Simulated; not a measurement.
# C₂H₈N₂Si: single points with varied inputs

How do the results and run time of C₂H₈N₂Si respond when the settings are drawn wide?

Method: the settings change from run to run; program: unnamed code, Gaussian basis.

## (1) The molecule

The geometry comes from an earlier relaxation with PBE0-D4 in a triple-zeta def2 set; it is a stationary point, not always the lowest conformer.

SMILES `CN(C)[Si]N`, 13 atoms, charge 0, spin multiplicity 1.

Atoms are counted from 1 here; the program's logs count them from 0.

Bond lengths: C1–N2 1.440 Å, C1–H6 1.098 Å, C1–H7 1.090 Å, C1–H8 1.098 Å, N2–C3 1.446 Å, N2–Si4 1.725 Å, C3–H9 1.093 Å, C3–H10 1.098 Å, C3–H11 1.098 Å, Si4–N5 1.718 Å, N5–H12 1.008 Å, N5–H13 1.007 Å. Angles: N2–C1–H6 111.7°, N2–C1–H7 111.6°, N2–C1–H8 110.7°, H6–C1–H7 108.1°, H6–C1–H8 107.4°, H7–C1–H8 107.2°, C1–N2–C3 112.4°, C1–N2–Si4 130.1°, C3–N2–Si4 117.5°, N2–C3–H9 110.0°, N2–C3–H10 111.5°, N2–C3–H11 111.3°, H9–C3–H10 108.0°, H9–C3–H11 108.2°, H10–C3–H11 107.7°, N2–Si4–N5 102.8°, Si4–N5–H12 129.8°, Si4–N5–H13 118.5° and more.

## (2) LC-wPBE/pcseg-2

Set apart from the defaults: multiplicity 3, high accuracy.

The input, in.yaml:

```yaml
crystal:
  periodic: [false, false, false]
  atoms:
    - {symbol: C, position_ang: [-1.005963, 0.656931, 0.063104]}
    - {symbol: N, position_ang: [0.041112, -0.311107, 0.263164]}
    - {symbol: C, position_ang: [-0.176425, -1.122509, 1.439527]}
    - {symbol: Si, position_ang: [1.471911, -0.606364, -0.654103]}
    - {symbol: N, position_ang: [1.407577, 0.614803, -1.860789]}
    - {symbol: H, position_ang: [-1.009638, 1.420775, 0.852229]}
    - {symbol: H, position_ang: [-0.905999, 1.162998, -0.897103]}
    - {symbol: H, position_ang: [-1.990306, 0.171221, 0.072650]}
    - {symbol: H, position_ang: [0.634991, -1.846713, 1.548738]}
    - {symbol: H, position_ang: [-0.209619, -0.510531, 2.350500]}
    - {symbol: H, position_ang: [-1.122643, -1.675319, 1.374038]}
    - {symbol: H, position_ang: [0.751215, 1.370727, -1.979527]}
    - {symbol: H, position_ang: [2.134190, 0.640289, -2.557528]}
basis:
  gaussian: {orbitals: pcseg-2}
magnetization: {spin_polarized: true, initial_magnetization: 2}
hamiltonian: {xc: {name: LC-wPBE}}
accuracy: high
output: {forces: true}
```

On the command line:

```console
dft run in.yaml --threads 4 --pin off --events-out ev --progress --plain --max-ram 10444MiB
```

Standard output, cut to the lines that bear on the results:

```text
Functional definition: LC-wPBE
  name "LC-wPBE"
  cite "Vydrov & Scuseria, J. Chem. Phys. 125, 234109 (2006) doi:10.1063/1.2409292"
  cite "Heyd & Scuseria, J. Chem. Phys. 120, 7274 (2004) doi:10.1063/1.1668634"
  cite "Ernzerhof & Perdew, J. Chem. Phys. 109, 3313 (1998) doi:10.1063/1.476928"
  cite "Perdew, Burke & Ernzerhof, Phys. Rev. Lett. 77, 3865 (1996) doi:10.1103/PhysRevLett.77.3865"
  parent pbe
[...]
5011 factors; integrals over basis functions are off by at most 1.9e-8 eV
817 factors; integrals over basis functions are off by at most 2.4e-9 eV
[...]
mean field -13056.30074563 eV, -479.8102025234 hartree, gradient 9.3e-8 eV, S^2 2.002727; 0 other end points of the search recorded, 0 dependent functions left out
[...]
reference -13056.30074563 eV, -479.8102025234 hartree; 25, 23 occupied and 241, 243 virtual orbitals, 5011 factors
Total energy: -13056.30074563 eV, -479.8102025234 hartree
Atom 0 at    -1.005963     0.656931     0.063104 Å, force     0.200980    -0.034227    -0.246042 eV/Å
Atom 1 at     0.041112    -0.311107     0.263164 Å, force    -0.137605    -0.710715     0.821935 eV/Å
Atom 2 at    -0.176425    -1.122509     1.439527 Å, force     0.000681     0.105392    -0.055047 eV/Å
Atom 3 at     1.471911    -0.606364    -0.654103 Å, force    -1.169596     1.057868    -0.058818 eV/Å
Atom 4 at     1.407577     0.614803    -1.860789 Å, force     0.971953    -0.032363    -0.887698 eV/Å
Atom 5 at    -1.009638     1.420775     0.852229 Å, force     0.054592    -0.034094    -0.036351 eV/Å
Atom 6 at    -0.905999     1.162998    -0.897103 Å, force    -0.066765    -0.046882     0.111623 eV/Å
Atom 7 at    -1.990306     0.171221     0.072650 Å, force     0.077013    -0.006947    -0.035359 eV/Å
Atom 8 at     0.634991    -1.846713     1.548738 Å, force    -0.088764    -0.013928     0.096828 eV/Å
Atom 9 at    -0.209619    -0.510531     2.350500 Å, force     0.045963    -0.059114    -0.032980 eV/Å
Atom 10 at    -1.122643    -1.675319     1.374038 Å, force     0.097518    -0.018678     0.002956 eV/Å
Atom 11 at     0.751215     1.370727    -1.979527 Å, force     0.176702    -0.315252     0.354269 eV/Å
Atom 12 at     2.134190     0.640289    -2.557528 Å, force    -0.162673     0.108940    -0.035319 eV/Å
Dipole moment:    -0.085150     0.132076    -0.051163 e Å
```

It took 17 s on 4 threads of Intel Xeon 6975P-C, shared host; peak memory 2.5 GiB.

Largest force 1.578 eV/Å, dipole 0.79 D, ⟨S²⟩ 2.003.

## (3) B97M-V/def2-TZVPP

Options: charge +1, multiplicity 2, atoms shaken by 0.08 Å.

The input, in.yaml:

```yaml
crystal:
  periodic: [false, false, false]
  atoms:
    - {symbol: C, position_ang: [-1.052253, 0.614797, 0.074609]}
    - {symbol: N, position_ang: [0.059342, -0.415153, 0.218325]}
    - {symbol: C, position_ang: [-0.361949, -1.222407, 1.483167]}
    - {symbol: Si, position_ang: [1.498174, -0.455499, -0.720407]}
    - {symbol: N, position_ang: [1.359576, 0.499542, -1.857741]}
    - {symbol: H, position_ang: [-0.969569, 1.481419, 0.870107]}
    - {symbol: H, position_ang: [-1.109782, 1.321829, -0.896318]}
    - {symbol: H, position_ang: [-1.986925, 0.158927, 0.057253]}
    - {symbol: H, position_ang: [0.480169, -1.773494, 1.616993]}
    - {symbol: H, position_ang: [-0.284695, -0.473578, 2.237642]}
    - {symbol: H, position_ang: [-1.236985, -1.662338, 1.483143]}
    - {symbol: H, position_ang: [0.764801, 1.456679, -2.090994]}
    - {symbol: H, position_ang: [2.142654, 0.596933, -2.560901]}
basis:
  gaussian: {orbitals: def2-TZVPP}
total_charge: 1
magnetization: {spin_polarized: true, initial_magnetization: 1}
hamiltonian: {xc: {name: B97M-V}}
```

Launched as before.

Standard output, cut to the lines that bear on the results:

```text
Functional definition: B97M-V
  name "B97M-V"
  cite "Mardirossian & Head-Gordon, J. Chem. Phys. 142, 074111 (2015) doi:10.1063/1.4907719"
  cite "Becke, J. Chem. Phys. 107, 8554 (1997) doi:10.1063/1.475007"
  cite "Vydrov & Van Voorhis, J. Chem. Phys. 133, 244103 (2010) doi:10.1063/1.3521275"
  # Of w^i u^j: cxij and so on, Table III.
[...]
  gx(w, u) = cx00 + cx01*u + cx02*u^2 + (cx10 + cx11*u)*w
  gss(w, u) = css00 + css02*u^2 + css10*w + (css32*w^3 + css42*w^4)*u^2
  gos(w, u) = cos00 + cos01*u + cos03*u^3 + cos10*w + cos32*w^3*u^2
[...]
      + integral(e_c_pw_mod_opposite_spin*gos(b97_w_opposite, b97_u_opposite)) + vv10(b, c)
1430 factors; their error is unknown
[...]
mean field -13051.96499049 eV, -479.6508664608 hartree, gradient 6.9e-6 eV, S^2 0.756175; 3 other end points of the search recorded, 0 dependent functions left out
reference -13051.96505544 eV, -479.6508688476 hartree; 24, 23 occupied and 254, 255 virtual orbitals, 1430 factors
Total energy: -13051.96505544 eV, -479.6508688476 hartree
```

It took 11 s on 4 threads of Intel Xeon 6975P-C, shared host; peak memory 0.67 GiB.

⟨S²⟩ 0.756.

## (4) CCSD/6-31G*

Set apart from the defaults: finite nuclei, correlated electrons set to outside_noble_gas.

The input, in.yaml:

```yaml
crystal:
  periodic: [false, false, false]
  atoms:
    - {symbol: C, position_ang: [-1.005963, 0.656931, 0.063104]}
    - {symbol: N, position_ang: [0.041112, -0.311107, 0.263164]}
    - {symbol: C, position_ang: [-0.176425, -1.122509, 1.439527]}
    - {symbol: Si, position_ang: [1.471911, -0.606364, -0.654103]}
    - {symbol: N, position_ang: [1.407577, 0.614803, -1.860789]}
    - {symbol: H, position_ang: [-1.009638, 1.420775, 0.852229]}
    - {symbol: H, position_ang: [-0.905999, 1.162998, -0.897103]}
    - {symbol: H, position_ang: [-1.990306, 0.171221, 0.072650]}
    - {symbol: H, position_ang: [0.634991, -1.846713, 1.548738]}
    - {symbol: H, position_ang: [-0.209619, -0.510531, 2.350500]}
    - {symbol: H, position_ang: [-1.122643, -1.675319, 1.374038]}
    - {symbol: H, position_ang: [0.751215, 1.370727, -1.979527]}
    - {symbol: H, position_ang: [2.134190, 0.640289, -2.557528]}
basis:
  gaussian: {orbitals: "6-31G*", nuclear_model: gaussian}
hamiltonian: {xc: {name: HF}}
correlation: {method: ccsd, electrons: outside_noble_gas}
```

Same command.

Standard output, cut to the lines that bear on the results:

```text
Functional definition: HF
  name "HF"
  cite "Fock, Z. Phys. 61, 126 (1930) doi:10.1007/BF01340294"
  parent pbe
[...]
985 factors; integrals over basis functions are off by at most 7.6e-4 eV
[...]
mean field -13012.89371533 eV, -478.2150235822 hartree, gradient 4.2e-6 eV, S^2 0.000000; 0 other end points of the search recorded, 0 dependent functions left out
9 core orbitals not correlated: weight in the atoms' cores, before any rotation towards them, 1.000 or more for the frozen orbitals, at most 0.000 for the correlated occupied ones
reference -13012.89371533 eV, -478.2150235822 hartree; 15, 15 occupied and 71, 71 virtual orbitals, 985 factors
second order -18.19739462 eV of doubles, -0.00000000 eV of singles
cycle   1  -18.95366580 eV  change   -7.6e-1 eV  update   1.1e-1
[...]
cycle   9  -19.63923014 eV  change   -7.3e-6 eV  update   3.6e-5
Total energy: -13032.53294546 eV, -478.9367519777 hartree
```

It took 1.3 s on 4 threads of Intel Xeon 6975P-C, shared host.

T1 0.014.

## (5) r2SCAN50/6-31++G**

Edit in.yaml of step 4 so:

```diff
@@ -17,4 +17,3 @@
 basis:
-  gaussian: {orbitals: "6-31G*", nuclear_model: gaussian}
-hamiltonian: {xc: {name: HF}}
-correlation: {method: ccsd, electrons: outside_noble_gas}
+  gaussian: {orbitals: "6-31++G**"}
+hamiltonian: {xc: {name: r2SCAN50}}
```

Same command.

Standard output, cut to the lines that bear on the results:

```text
Functional definition: r2SCAN50
  name "r2SCAN50"
  cite "Bursch, Neugebauer, Ehlert & Grimme, J. Chem. Phys. 156, 134105 (2022) doi:10.1063/5.0086040"
  cite "Furness, Kaplan, Ning, Perdew & Sun, J. Phys. Chem. Lett. 11, 8208 (2020) doi:10.1021/acs.jpclett.0c02405"
  cite "Furness, Kaplan, Ning, Perdew & Sun, J. Phys. Chem. Lett. 11, 9248 (2020) doi:10.1021/acs.jpclett.0c03077"
  parent r2scan
[...]
1603 factors; their error is unknown
[...]
mean field -13057.49452438 eV, -479.8540730832 hartree, gradient 1.7e-5 eV, S^2 0.000000; 0 other end points of the search recorded, 0 dependent functions left out
reference -13057.49454488 eV, -479.8540738367 hartree; 24, 24 occupied and 123, 123 virtual orbitals, 1603 factors
Total energy: -13057.49454488 eV, -479.8540738367 hartree
```

Run time: 1.6 s. Hardware: 4 threads of Intel Xeon 6975P-C, shared host.

## (6) RPA/STO-3G

Options: unrestricted orbitals, coordinates scaled by 0.92.

The input, in.yaml:

```yaml
crystal:
  periodic: [false, false, false]
  atoms:
    - {symbol: C, position_ang: [-0.925486, 0.604377, 0.058055]}
    - {symbol: N, position_ang: [0.037823, -0.286218, 0.242110]}
    - {symbol: C, position_ang: [-0.162311, -1.032708, 1.324365]}
    - {symbol: Si, position_ang: [1.354158, -0.557854, -0.601774]}
    - {symbol: N, position_ang: [1.294971, 0.565619, -1.711926]}
    - {symbol: H, position_ang: [-0.928867, 1.307113, 0.784050]}
    - {symbol: H, position_ang: [-0.833519, 1.069958, -0.825335]}
    - {symbol: H, position_ang: [-1.831082, 0.157524, 0.066838]}
    - {symbol: H, position_ang: [0.584192, -1.698976, 1.424839]}
    - {symbol: H, position_ang: [-0.192850, -0.469689, 2.162460]}
    - {symbol: H, position_ang: [-1.032831, -1.541293, 1.264115]}
    - {symbol: H, position_ang: [0.691117, 1.261069, -1.821165]}
    - {symbol: H, position_ang: [1.963454, 0.589066, -2.352926]}
basis:
  gaussian: {orbitals: STO-3G}
magnetization: {spin_polarized: true, initial_magnetization: 0}
hamiltonian: {xc: {name: PBE0}}
correlation: {method: rpa}
```

Launched as before.

Standard output, cut to the lines that bear on the results:

```text
Functional definition: PBE0
  name "PBE0"
  cite "Adamo & Barone, J. Chem. Phys. 110, 6158 (1999) doi:10.1063/1.478522"
  cite "Perdew, Burke & Ernzerhof, Phys. Rev. Lett. 77, 3865 (1996) doi:10.1103/PhysRevLett.77.3865"
  parent pbe
[...]
493 factors; integrals over basis functions are off by at most 3.4e-5 eV
[...]
mean field -12892.82575916 eV, -473.8026075778 hartree, gradient 7.3e-7 eV, S^2 0.000000; 0 other end points of the search recorded, 0 dependent functions left out
9 core orbitals not correlated: weight in the atoms' cores, before any rotation towards them, 0.999 or more for the frozen orbitals, at most 0.000 for the correlated occupied ones
reference -12855.22250752 eV, -472.4207135687 hartree; 15, 15 occupied and 13, 13 virtual orbitals, 493 factors
Total energy: -12865.28498628 eV, -472.7905028425 hartree
```

Wall time 0.5 s (4 threads of Intel Xeon 6975P-C, shared host).

⟨S²⟩ 0.000.

(Part 1 of 2 ends here.)
